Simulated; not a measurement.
# An interface of Au on GaAs

The task, for GaAs: build the interface, and read its line-up and energy.


Program: an electronic-structure code. Level of theory: DFT PBE, scalar-relativistic, plane waves, PAW. These are calculated values, not measurements.

3 further runs of the same task are left out: 3 set aside as unsound or not needed.

**1. The system as given**

The structure is cubic, space group F-43m (No. 216). The conventional cell has a = 5.745 Å, b = 5.745 Å, c = 5.745 Å, α = 90.00°, β = 90.00°, γ = 90.00°. Around Ga (site symmetry -43m) lie 4 As at 2.49 Å. As (site symmetry -43m) is surrounded by 4 Ga at 2.49 Å.

As a file:

```
CELL_PARAMETERS angstrom
0.00000 2.87269 2.87269
2.87269 0.00000 2.87269
2.87269 2.87269 0.00000
ATOMIC_POSITIONS crystal
Ga 0.00000 0.00000 0.00000
As 0.75000 0.75000 0.75000
```

This cell was relaxed beforehand with the same method: volume 23.71 Å³/atom, gap on the mesh 0.16 eV.

**2. The interface cell**

10 atoms of Au (110) lie on 8 atoms of GaAs (110), with vacuum above and below. The planes that meet are GaAs and Au. The film is shifted by (0.5, 0.5) of the plane's vectors.

The stack as built. Layers, bottom to top:

```tsv
plane	atoms per cell	height over the lowest (Å)
1	GaAs	0.00
2	GaAs	2.03
3	GaAs	4.06
4	GaAs	6.09
5	Au2	8.31
6	Au2	9.85
7	Au2	11.38
8	Au2	12.91
9	Au2	14.45
```

**3. The interface relaxed**

The input, input.yaml:

```yaml
crystal:
  lattice:
    - [4.0626003623, 0.0, 0.0]
    - [0.0, 5.7453845309, 0.0]
    - [0.0, 0.0, 29.4456596243]
  atoms:
    - { symbol: Ga, position: [0.5, 0.5, 0.2547064693] }
    - { symbol: As, position: [0.0, 0.75, 0.2547064693] }
    - { symbol: Ga, position: [0.0, 0.0, 0.3236911756] }
    - { symbol: As, position: [0.5, 0.25, 0.3236911756] }
    - { symbol: Ga, position: [0.5, 0.5, 0.3926758819] }
    - { symbol: As, position: [0.0, 0.75, 0.3926758819] }
    - { symbol: Ga, position: [0.0, 0.0, 0.4616605882] }
    - { symbol: As, position: [0.5, 0.25, 0.4616605882] }
    - { symbol: Au, position: [0.0, 0.75, 0.5370537032] }
    - { symbol: Au, position: [0.0, 0.25, 0.5370537032] }
    - { symbol: Au, position: [0.4999158874, 0.0011904179, 0.58911366] }
    - { symbol: Au, position: [0.4999158874, 0.5011904179, 0.58911366] }
    - { symbol: Au, position: [0.9998317747, 0.2523808359, 0.6411736169] }
    - { symbol: Au, position: [0.9998317747, 0.7523808359, 0.6411736169] }
    - { symbol: Au, position: [0.4997476621, 0.5035712538, 0.6932335738] }
    - { symbol: Au, position: [0.4997476621, 0.0035712538, 0.6932335738] }
    - { symbol: Au, position: [0.9996635495, 0.7547616717, 0.7452935307] }
    - { symbol: Au, position: [0.9996635495, 0.2547616717, 0.7452935307] }
basis:
  ecutwfc: 420
kpoints:
  mp_grid: { grid: [9, 6, 1] }
hamiltonian:
  xc: pbe
scf:
  occupations: { method: gaussian, width: 0.1 }
output:
  forces: true
  eigenvalues: true
  populations: true
  write_density: true
  write_potential: true
  elf: true
  volumetric_format: npy
relax:
  adjacent_minimum: "off"
  f_tol: 0.03
  max_steps: 70
efield:
  axis: 3
  dipole_correction: true
  ramp_width: 0.04
```

Launch:

```sh
$ dft run input.yaml --threads 4 --pin off --max-ram 10240MiB --backend cpu --events-out ev --progress --plain --runs-dir out
```

The log of the run:

```text
Warning: RAYON_NUM_THREADS=4 ignored (pool sized by the plan → 4); use --threads N
Engine: dft, x86_64-unknown-linux-gnu
Pseudopotentials: kind: paw
Pseudopotential: Ga, paw, valence charge 13, recommended cutoff 420 eV (normal), Ga.paw
Pseudopotential: As, paw, valence charge 15, recommended cutoff 420 eV (normal), As.paw
Pseudopotential: Au, paw, valence charge 19, recommended cutoff 420 eV (normal), Au.paw
Functional definition: PBE
  parameter kappa = 0.804
  parameter beta = 0.06672455060314922
  exchange = pbe_x(kappa = kappa, mu = beta*pi^2/3)
  correlation = pbe_c(beta = beta)
Crystal: 18 atoms, lattice volume = 687.297 Å³
Basis set: ecut = 420 eV, 13489 PW (Γ), exchange–correlation on 60×80×400 points (8 copies of the dense FFT grid, shifted against one another)
Bands: 182, of which v1, the nominal top of the filled ones, is band 151 counted from 1 (150 counted from 0)
Symmetry: 1 space group operations
Space group: P1 (ITA 1), of the structure as read, at distance tolerance 8.8e-5 Å
k-points: 28 of 54 (time reversal used)
Non-local potential: Ga, projectors of the file, l = 0: 2, l = 1: 2, l = 2: 3, l = 3: 1
Non-local potential: As, projectors of the file, l = 0: 2, l = 1: 2, l = 2: 3, l = 3: 1
Non-local potential: Au, projectors of the file, l = 0: 3, l = 1: 2, l = 2: 2, l = 3: 1
PAW form: soft (Blöchl's): semilocal exchange-correlation on the pseudo side does not see the compensation charge
PAW one-centre angular grid: Ga, 590 points (default); XC on 64 Gauss nodes
PAW one-centre angular grid: As, 590 points (default); XC on 64 Gauss nodes
PAW one-centre angular grid: Au, 590 points (default); XC on 64 Gauss nodes
Initial density: superposition of atomic densities (neutral atoms: chi_scale 0, normalization atom), corrected by the library's trained network
Initial wavefunctions: pseudopotential atomic-orbital guess
Functional: x = pbe(κ = 0.804, μ = 0.2195149727645171), c = pbe(β = 0.06672455060314922)
SCF iter   1: F=—  HF=-166048.640400 eV  |F-HF|=—  |Δ(HF+E_count)|=         —  Δρ=2.62e-3  dr2=1.07e0  ethr=1.77e-3  p=-0.028 e·Å  D=-7.44e-3 V/Å  ΔV_dip=0.22 eV  dr2_dipole=1.71e-1  V_vac-E_F(+/−)=4.63/4.41 eV  ⟨swp⟩=6.0  Hψ=19095  notcnv=0  defer=331
efield: sawtooth ramp at fractional position 0.9800 (placed from the atoms, in the widest stretch of the axis that holds none; the zero of the levels goes with the place), width 0.0400; the density the first Hamiltonian is built on has a dipole p = -0.028 e·Å; the dipole correction subtracts the counter field D = -7.44e-3 V/Å, which shifts the + side's vacuum level by +0.22 eV against the − side's; the planar-averaged density in the ramp window peaks in size at 3.7e-5 e/Å³
preconditioner: auto → LDOS  [insulator: Δε(μ)=0.148 eV  Ē_g=10.590 eV  σ=0.100 eV  W_gap=0.52  n_scr=164 (ndim 8)  ℏωp=19.1 eV  f_vac=0.434  D(μ)=4.40/eV (n_scr^D=10)  ε∞_Penn≈4.3  β→1.0]
SCF iter   2: F=—  HF=-166048.600613 eV  |F-HF|=—  |Δ(HF+E_count)|=   3.98e-2  Δρ=1.86e-3  dr2=1.46e-1  ethr=3.54e-4  p=-0.043 e·Å  D=-1.14e-2 V/Å  ΔV_dip=0.33 eV  dr2_dipole=1.40e-2  V_vac-E_F(+/−)=5.01/4.68 eV  ⟨swp⟩=1.9  Hψ=6373  notcnv=0  defer=536
SCF iter   3: F=—  HF=-166048.586846 eV  |F-HF|=—  |Δ(HF+E_count)|=   1.38e-2  Δρ=8.28e-4  dr2=2.04e-2  ethr=4.83e-5  p=-0.049 e·Å  D=-1.29e-2 V/Å  ΔV_dip=0.38 eV  dr2_dipole=1.25e-5  V_vac-E_F(+/−)=4.94/4.56 eV  ⟨swp⟩=2.0  Hψ=6491  notcnv=0  defer=536
SCF iter   4: F=—  HF=-166048.583651 eV  |F-HF|=—  |Δ(HF+E_count)|=   3.20e-3  Δρ=1.93e-4  dr2=7.97e-4  ethr=6.74e-6  p=-0.050 e·Å  D=-1.32e-2 V/Å  ΔV_dip=0.39 eV  dr2_dipole=1.39e-7  V_vac-E_F(+/−)=4.98/4.59 eV  ⟨swp⟩=2.1  Hψ=6879  notcnv=0  defer=470
SCF iter   5: F=—  HF=-166048.583535 eV  |F-HF|=—  |Δ(HF+E_count)|=   1.16e-4  Δρ=5.99e-5  dr2=8.03e-5  ethr=2.64e-7  p=-0.051 e·Å  D=-1.34e-2 V/Å  ΔV_dip=0.40 eV  dr2_dipole=4.75e-5  V_vac-E_F(+/−)=4.98/4.59 eV  ⟨swp⟩=3.1  Hψ=7786  notcnv=0  defer=455
SCF iter   6: F=-166048.583521 eV  HF=-166048.583535 eV  |F-HF|=1.47e-5  |Δ(HF+E_count)|=   7.69e-7  Δρ=2.10e-5  dr2=1.73e-5  ethr=7.45e-9  p=-0.052 e·Å  D=-1.37e-2 V/Å  ΔV_dip=0.40 eV  dr2_dipole=2.01e-6  V_vac-E_F(+/−)=4.99/4.59 eV  ⟨swp⟩=24.0  Hψ=58405  notcnv=0
SCF 1 converged in 6 iterations: F = -166048.583521 eV  dr2 = 1.73e-5
relax step   1: F+E_penalty+E_count = -166048.58352080 eV  Δ(F+E_penalty+E_count) = +0.000e0 eV  max|allowed force component| = 1.101e0 eV/Å  Δτ_max = 0.0000 Å  (6 SCF iters, dr2 threshold 2.25e-5 eV, accepted)
[... from here on, the SCF cycles and remarks between the steps are left out ...]
relax step   2: F+E_penalty+E_count = -166049.08634973 eV  Δ(F+E_penalty+E_count) = -5.028e-1 eV  max|allowed force component| = 8.018e-1 eV/Å  Δτ_max = 0.1948 Å  (5 SCF iters, dr2 threshold 7.58e-5 eV, accepted)
relax step   3: F+E_penalty+E_count = -166049.30588626 eV  Δ(F+E_penalty+E_count) = -2.195e-1 eV  max|allowed force component| = 3.294e-1 eV/Å  Δτ_max = 0.1949 Å  (6 SCF iters, dr2 threshold 4.02e-5 eV, accepted)
relax step   4: F+E_penalty+E_count = -166049.36679492 eV  Δ(F+E_penalty+E_count) = -6.091e-2 eV  max|allowed force component| = 3.552e-1 eV/Å  Δτ_max = 0.2000 Å  (6 SCF iters, dr2 threshold 1.83e-5 eV, accepted)
relax step   5: F+E_penalty+E_count = -166049.40036045 eV  Δ(F+E_penalty+E_count) = -3.357e-2 eV  max|allowed force component| = 2.030e-1 eV/Å  Δτ_max = 0.1166 Å  (6 SCF iters, dr2 threshold 2.13e-5 eV, accepted)
relax step   6: F+E_penalty+E_count = -166049.40626065 eV  Δ(F+E_penalty+E_count) = -5.900e-3 eV  max|allowed force component| = 7.291e-2 eV/Å  Δτ_max = 0.0551 Å  (5 SCF iters, dr2 threshold 1.35e-5 eV, accepted)
relax step   7: F+E_penalty+E_count = -166049.40742334 eV  Δ(F+E_penalty+E_count) = -1.163e-3 eV  max|allowed force component| = 3.419e-2 eV/Å  Δτ_max = 0.0335 Å  (7 SCF iters, accepted)
relax step   8: F+E_penalty+E_count = -166049.40819695 eV  Δ(F+E_penalty+E_count) = -7.736e-4 eV  max|allowed force component| = 1.129e-2 eV/Å  Δτ_max = 0.0197 Å  (6 SCF iters, accepted)
WARN: The output density's exchange-correlation potential varies sharply where the density is thin. Do not read a vacuum level from v_tot or v_xc, or from such a field of the output density. On a cell that repeats whose density bears no net charge and no dipole along the vacuum's axis use v_es (v_loc + v_h of the components); under efield.dipole_correction with no amplitude use v_es + v_field, which holds any external_charges[].barrier, or the levels of the report's work_function block, which leave it out; under a non-zero efield.amplitude the vacuum is tilted and has no level; on a cell that repeats and bears such a dipole with no correction it is tilted too, and efield.dipole_correction with no amplitude gives each side of its ramp a level where efield: is served; in a cell that repeats whose density bears a net charge (total_charge, or a fill off its count) it is curved and has none; of a slab under crystal.periodic whose density bears no net charge use v_es, which has a level on each side, short of where the two are joined; of another it falls or rises all the way out and has none; of a slab beside external_charges read slab_vacuum_level instead, which it has where they leave it neutral. The grid or the basis barely resolves most such structure, and the values can differ between equally converged runs; as a rule a tighter scf.convergence.dr2_threshold does not remove it. Where the density itself ripples (under the LDA too) a higher basis.ecutwfc lessens it. The files hold the spikes' plane waves up to the density's cutoff. Files: v_tot_of_output_density and the like, and their columns of v_z.tsv (output.write_potential); v_xc_of_output_density and the like, and their columns of v_comp_z.tsv (output.write_potential_components). Measured: with its Gaussian average of σ = 0.25 Å subtracted twice, the exchange-correlation potential is over 0.1 eV at 108 of the grid points where the equally averaged density (valence and model cores) is under 1e-3 e/Å³, and 0.289 eV at the most among them, at an averaged density of 1.0e-3 e/Å³. The input density's (outcome.potential() and, of a run that writes arrays, v_tot and v_xc) is over 0.1 eV, so measured, at 106 points of its own thin density, 0.290 eV at the most. See output.write_potential in the manual, Limitations
SCF converged after 6 iterations
Free energy (F): -166049.408197 eV
Harris-Foulkes:  -166049.408197 eV  (|F-HF|=1.47e-8)
Internal energy: -166049.390362 eV  (E = F + TS)
E sigma→0 (E₀):  -166049.399279 eV
Entropy (-TS):   -0.017835 eV (-0.991 meV/atom)
Fermi energy:    4.971062 eV
Dipole field:    D = -0.010931 V/Å  (p = -0.041518 e·Å, saw-weighted, corrected)
Work function:   Φ+ = 4.9141 eV   Φ− = 4.5923 eV
Levels:          The Fermi level and band energies are counted from a zero that moves with the ramp; work functions are not
--- Per-component energies (eV) ---
  E_band       = -6609.557409
  E_kinetic    = 6911.830682
  E_local      = -430656.764584  (includes V_loc(G=0)·N_el)
  E_nonlocal   = -241.982034
  E_hartree    = 212497.423269
  E_xc         = -2864.459377
  E_vxc        = -3288.539246  (∫ρ·V_xc dr)
  E_paw        = -112362.707108  (= ΣΔE_a)
  E_vpaw       = -4332.428474  (= ΣTr[D̂ρ^β])
  E_aug_tail   = 0.013991  (compensation charges beyond the density's cutoff)
  E_efield     = 0.000227  (sawtooth field / dipole correction)
  E_vefield    = 3.485874  (∫n·V_field dr)
  E_ewald      = 160667.254572
  E_smearing   = -0.017835  (= −TS)
  E_closure    = -0.000000  (closes the sum)
  Σ components = -166049.408197   (vs F -166049.408197, Δ=0.00e0)
--- Forces (eV/Å), atoms counted from 1 ---
  atom   1  Ga     0.00000227    -0.00152108     0.00138452
  atom   2  As     0.00001011     0.00375072    -0.00187965
  atom   3  Ga     0.00001071    -0.00129436    -0.00182638
  atom   4  As     0.00000292    -0.00322271     0.00292884
  atom   5  Ga    -0.00000080    -0.01128592     0.00382171
  atom   6  As     0.00002449     0.00536033    -0.00584469
  atom   7  Ga     0.00005484     0.00435697    -0.00699818
  atom   8  As     0.00008372     0.00076357    -0.00208293
  atom   9  Au     0.00007943    -0.00145194     0.00354792
  atom  10  Au    -0.00008108     0.00273561     0.00913010
  atom  11  Au    -0.00007830    -0.00036120    -0.00040085
  atom  12  Au    -0.00010393    -0.00067992    -0.00014807
  atom  13  Au    -0.00000336    -0.00008590    -0.00089678
  atom  14  Au    -0.00003082     0.00170800    -0.00173381
  atom  15  Au     0.00000666     0.00063493     0.00108329
  atom  16  Au     0.00000192     0.00040689     0.00011222
  atom  17  Au     0.00001943     0.00005784    -0.00279734
  atom  18  Au     0.00000084     0.00017716     0.00262762
  max |Σ_I F_I| component: 4.90e-5 eV/Å
--- Band table (eV; the first three rows and the last of 28) ---
  k-point 0: bands = ["-100.4434", "-100.3714", "-100.3602", "-100.3369", "-100.3332", "-100.3153", "-100.3014", "-100.2736", "-99.8392", "-99.7981", "-51.9500", "-51.9214", "-51.9149", "-51.9026", "-51.8756", "-51.8527", "-51.8485", "-51.8281", "-51.8108", "-51.8009", "-51.7944", "-51.7878", "-51.7793", "-51.7781", "-51.7629", "-51.7607", "-51.7470", "-51.7394", "-51.7273", "-51.7270", "-51.7161", "-51.7042", "-51.6753", "-51.6498", "-51.4043", "-51.2931", "-51.2766", "-51.2529", "-51.2305", "-51.1976", "-30.4448", "-30.4357", "-30.4350", "-30.4257", "-30.4204", "-30.4088", "-30.4007", "-30.3965", "-30.3957", "-30.3894", "-30.3872", "-30.3851", "-30.3608", "-30.3575", "-30.3454", "-30.1121", "-30.1023", "-30.0776", "-30.0589", "-30.0524", "-10.2311", "-10.1503", "-10.1114", "-10.0869", "-10.0492", "-10.0224", "-9.9712", "-9.9619", "-9.9550", "-9.9277", "-9.9157", "-9.9152", "-9.9122", "-9.9065", "-9.8883", "-9.8769", "-9.8663", "-9.8564", "-9.8552", "-9.8299", "-7.3566", "-6.5532", "-5.7828", "-5.3907", "-3.8097", "-2.3859", "-1.7662", "-1.5220", "-1.4692", "-1.3049", "-1.2274", "-1.1903", "-1.0484", "-1.0482", "-0.8906", "-0.7622", "-0.6943", "-0.5666", "-0.3726", "-0.2456", "-0.1120", "0.0352", "0.0765", "0.1004", "0.2637", "0.3001", "0.4931", "0.5511", "0.5827", "0.6176", "0.7464", "0.8111", "0.8831", "0.9855", "1.2900", "1.3018", "1.3541", "1.5877", "1.6063", "1.6513", "1.6537", "1.7048", "1.8737", "2.0096", "2.0573", "2.1224", "2.1588", "2.2524", "2.3331", "2.3660", "2.4330", "2.4874", "2.5354", "2.6107", "2.6624", "2.7283", "2.8138", "2.8305", "2.8791", "3.0792", "3.1085", "3.1851", "3.2159", "3.3002", "3.4292", "3.9633", "4.1812", "4.2643", "4.6813", "4.9518", "5.0711", "5.1024", "5.5175", "5.8637", "6.2466", "6.3272", "6.4917", "6.6054", "7.0157", "7.2262", "7.6838", "7.7059", "8.5018", "8.8563", "8.9036", "9.0436", "9.2324", "9.5476", "9.7959", "9.8970", "9.9623", "10.0461", "10.2187", "10.7248", "10.8907", "11.0316", "11.1388", "11.4944", "11.7676", "12.1824", "12.3911", "12.4805"]
[... 3 lines left out ...]
--- Relaxed structure (8 steps of the walk, 8 accepted, 0 SCFs on fresh bases) ---
  F+E_penalty+E_count = -166049.40819695 eV   max|allowed force component| = 1.129e-2 eV/Å
  atoms:
    - { symbol: Ga, position: [0.5000213497742234, 0.5276041627169553, 0.27236010877705835] }
    - { symbol: As, position: [2.154992036595163e-5, 0.7350000770975142, 0.2481373414492229] }
    - { symbol: Ga, position: [1.9741652034280196e-5, -0.04504963171226231, 0.3213865368056391] }
    - { symbol: As, position: [0.5000206830929462, 0.20430652128157897, 0.32689523870532294] }
    - { symbol: Ga, position: [0.5000355876247432, 0.4580691865082314, 0.39650794843960374] }
    - { symbol: As, position: [3.202654802251435e-5, 0.7066826393551184, 0.39213121804006607] }
    - { symbol: Ga, position: [-9.085795675183782e-6, -0.039711800838615655, 0.45983432029591836] }
    - { symbol: As, position: [0.49999225767989974, 0.2226277893749607, 0.4671994869734184] }
    - { symbol: Au, position: [-0.00017762422013117255, 0.7804229496600117, 0.5381907120070952] }
    - { symbol: Au, position: [-0.00018084947725597502, 0.2943065236505529, 0.5323491124477928] }
    - { symbol: Au, position: [0.499813021176509, 0.029577205964199747, 0.5876641867274607] }
    - { symbol: Au, position: [0.49981450597913774, 0.5229354813840275, 0.5875336209959544] }
    - { symbol: Au, position: [0.9998171575112126, 0.2729413790879686, 0.6387439002664234] }
    - { symbol: Au, position: [0.9998114180116925, 0.7716072419535419, 0.63899017286114] }
    - { symbol: Au, position: [0.49982039571695697, 0.5213770601353783, 0.6944567024248979] }
    - { symbol: Au, position: [0.49982033471230414, 0.020058208068003753, 0.6938379618284721] }
    - { symbol: Au, position: [0.9998242468723506, 0.7710143215820268, 0.7411997861388966] }
    - { symbol: Au, position: [0.9998210306206636, 0.2700390433308077, 0.739786044015616] }
--- Löwdin populations: 18 sites ---
  site symbol       q [e]
     0     Ga     12.7884
     1     As     15.1071
     2     Ga     12.9532
     3     As     15.0221
     4     Ga     12.9624
     5     As     15.0023
     6     Ga     13.1245
     7     As     15.1883
     8     Au     18.8130
     9     Au     18.6766
    10     Au     18.8458
    11     Au     18.8279
    12     Au     18.8361
    13     Au     18.8320
    14     Au     18.8418
    15     Au     18.8247
    16     Au     18.9514
    17     Au     18.9212
  spilling = 0.004905 (of n_electrons = 302.000000)
```

Wall time 14 min (4 threads of Intel Xeon Platinum 8488C (Sapphire Rapids), shared host); peak memory 4.2 GiB.

The steps of the relaxation:

| step | E - E(step 1) (eV/cell) | largest force component (eV/Å) |
| --- | --- | --- |
| 1 | 0.0000 | 1.1014 |
| 2 | -0.5028 | 0.8018 |
| 3 | -0.7224 | 0.3294 |
| 4 | -0.7833 | 0.3552 |
| 5 | -0.8168 | 0.2030 |
| 6 | -0.8227 | 0.0729 |
| 7 | -0.8239 | 0.0342 |
| 8 | -0.8247 | 0.0113 |

Step 1 is the start.

A dipole layer in the vacuum cancels the field that periodic copies would set up if the slab's two faces differ.

This gives work function 4.91 eV (top face), 4.59 eV (bottom face); dipole along +c -0.042 e·Å per cell.

Plane-averaged electrostatic potential energy of an electron across the slab, counted from the Fermi level:

(z (Å), V (eV)): (1.47, 4.59), (2.06, 4.59), (2.65, 4.59), (2.94, 4.59), (3.53, 4.59), (4.12, 4.59), (4.71, 4.57), (5.30, 4.50), (5.89, 4.14), (6.18, 3.58), (6.77, 0.83), (7.36, -0.98), (7.95, -2.82), (8.54, -1.56), (8.83, -2.57), (9.42, -3.19), (10.01, -2.25), (10.60, 0.17), (11.19, -2.27), (11.78, -2.81), (12.07, -2.61), (12.66, 0.16), (13.25, -2.76), (13.84, -2.18), (14.43, -0.28), (14.72, 0.60), (15.31, -5.99), (15.90, -9.00), (16.49, -6.03), (17.08, -9.16), (17.37, -9.60), (17.96, -6.66), (18.55, -9.00), (19.14, -8.32), (19.73, -5.01), (20.32, -9.43), (20.61, -9.64), (21.20, -8.58), (21.79, -9.22), (22.38, -3.81), (22.97, 3.33), (23.26, 4.23), (23.85, 4.78), (24.44, 4.89), (25.03, 4.91), (25.62, 4.91), (26.21, 4.91), (26.50, 4.91), (27.09, 4.91), (27.68, 4.91)

Per atom:

```tsv
atom	Löwdin electrons
Ga1	12.79
As2	15.11
Ga3	12.95
As4	15.02
Ga5	12.96
As6	15.00
Ga7	13.12
As8	15.19
Au9	18.81
Au10	18.68
Au11	18.85
Au12	18.83
Au13	18.84
Au14	18.83
Au15	18.84
Au16	18.82
Au17	18.95
Au18	18.92
```

The Löwdin counts miss 1.48 of the 302 electrons, which the atomic orbitals do not span, so they are no charges.

Density in a lattice plane of the grid's cell (edges 5.75 and 29.45 Å, at 0.000 of the third edge), which holds As and Ga and Au.

Values in e/Å³, 12 rows by 6 columns:
```
 0.00  0.00  0.00  0.00  0.00  0.00
 0.00  0.00  0.00  0.00  0.00  0.00
 0.29  4.45  7.93  0.30  4.65  8.58
 0.16  0.78  1.56  0.17  0.84  1.61
 0.10  0.14  0.18  0.10  0.18  0.25
 0.25  0.39  0.85  0.13  0.25  0.56
 0.16  0.04  0.03  0.15  1.36  0.59
 8.14  0.16  0.03  0.02  0.09  0.79
 0.11  0.01  0.02  0.18 11.96  4.30
 0.00  0.00  0.00  0.00  0.00  0.00
 0.00  0.00  0.00  0.00  0.00  0.00
 0.00  0.00  0.00  0.00  0.00  0.00
```
Columns run along the first of these edges and rows up along the second, over one cell in 6 and 12 even steps from the bottom left corner. Atoms in the plane (fractional): As at (0.74, 0.25), Ga at (0.95, 0.32), As at (0.71, 0.39), Ga at (0.96, 0.46), Au at (0.78, 0.54), Au at (0.29, 0.53), Au at (0.27, 0.64), Au at (0.77, 0.64), Au at (0.77, 0.74), Au at (0.27, 0.74).

ELF in the same plane.

Values, 12 rows by 6 columns:
```
0.00 0.00 0.00 0.00 0.00 0.00
0.01 0.02 0.02 0.01 0.02 0.03
0.24 0.53 0.60 0.24 0.53 0.61
0.16 0.34 0.42 0.17 0.35 0.42
0.10 0.14 0.17 0.11 0.16 0.19
0.29 0.26 0.39 0.21 0.30 0.39
0.33 0.09 0.03 0.45 0.58 0.74
0.07 0.27 0.03 0.03 0.24 0.24
0.63 0.02 0.06 0.55 0.25 0.51
0.19 0.00 0.00 0.05 0.24 0.37
0.00 0.00 0.00 0.00 0.00 0.00
0.00 0.00 0.00 0.00 0.00 0.00
```
Columns run along the first of these edges and rows up along the second, over one cell in 6 and 12 even steps from the bottom left corner. Atoms in the plane (fractional): As at (0.74, 0.25), Ga at (0.95, 0.32), As at (0.71, 0.39), Ga at (0.96, 0.46), Au at (0.78, 0.54), Au at (0.29, 0.53), Au at (0.27, 0.64), Au at (0.77, 0.64), Au at (0.77, 0.74), Au at (0.27, 0.74).

Both are smooth fields of the valence electrons: close to the nuclei they are not physical.

The highest ELF values outside the cores: 0.89 beside As, off the lines to its neighbours, 1.4 Å from As; 0.78 on the As–Ga line, 1.0 Å from As.

(Part 1 of 2 ends here.)
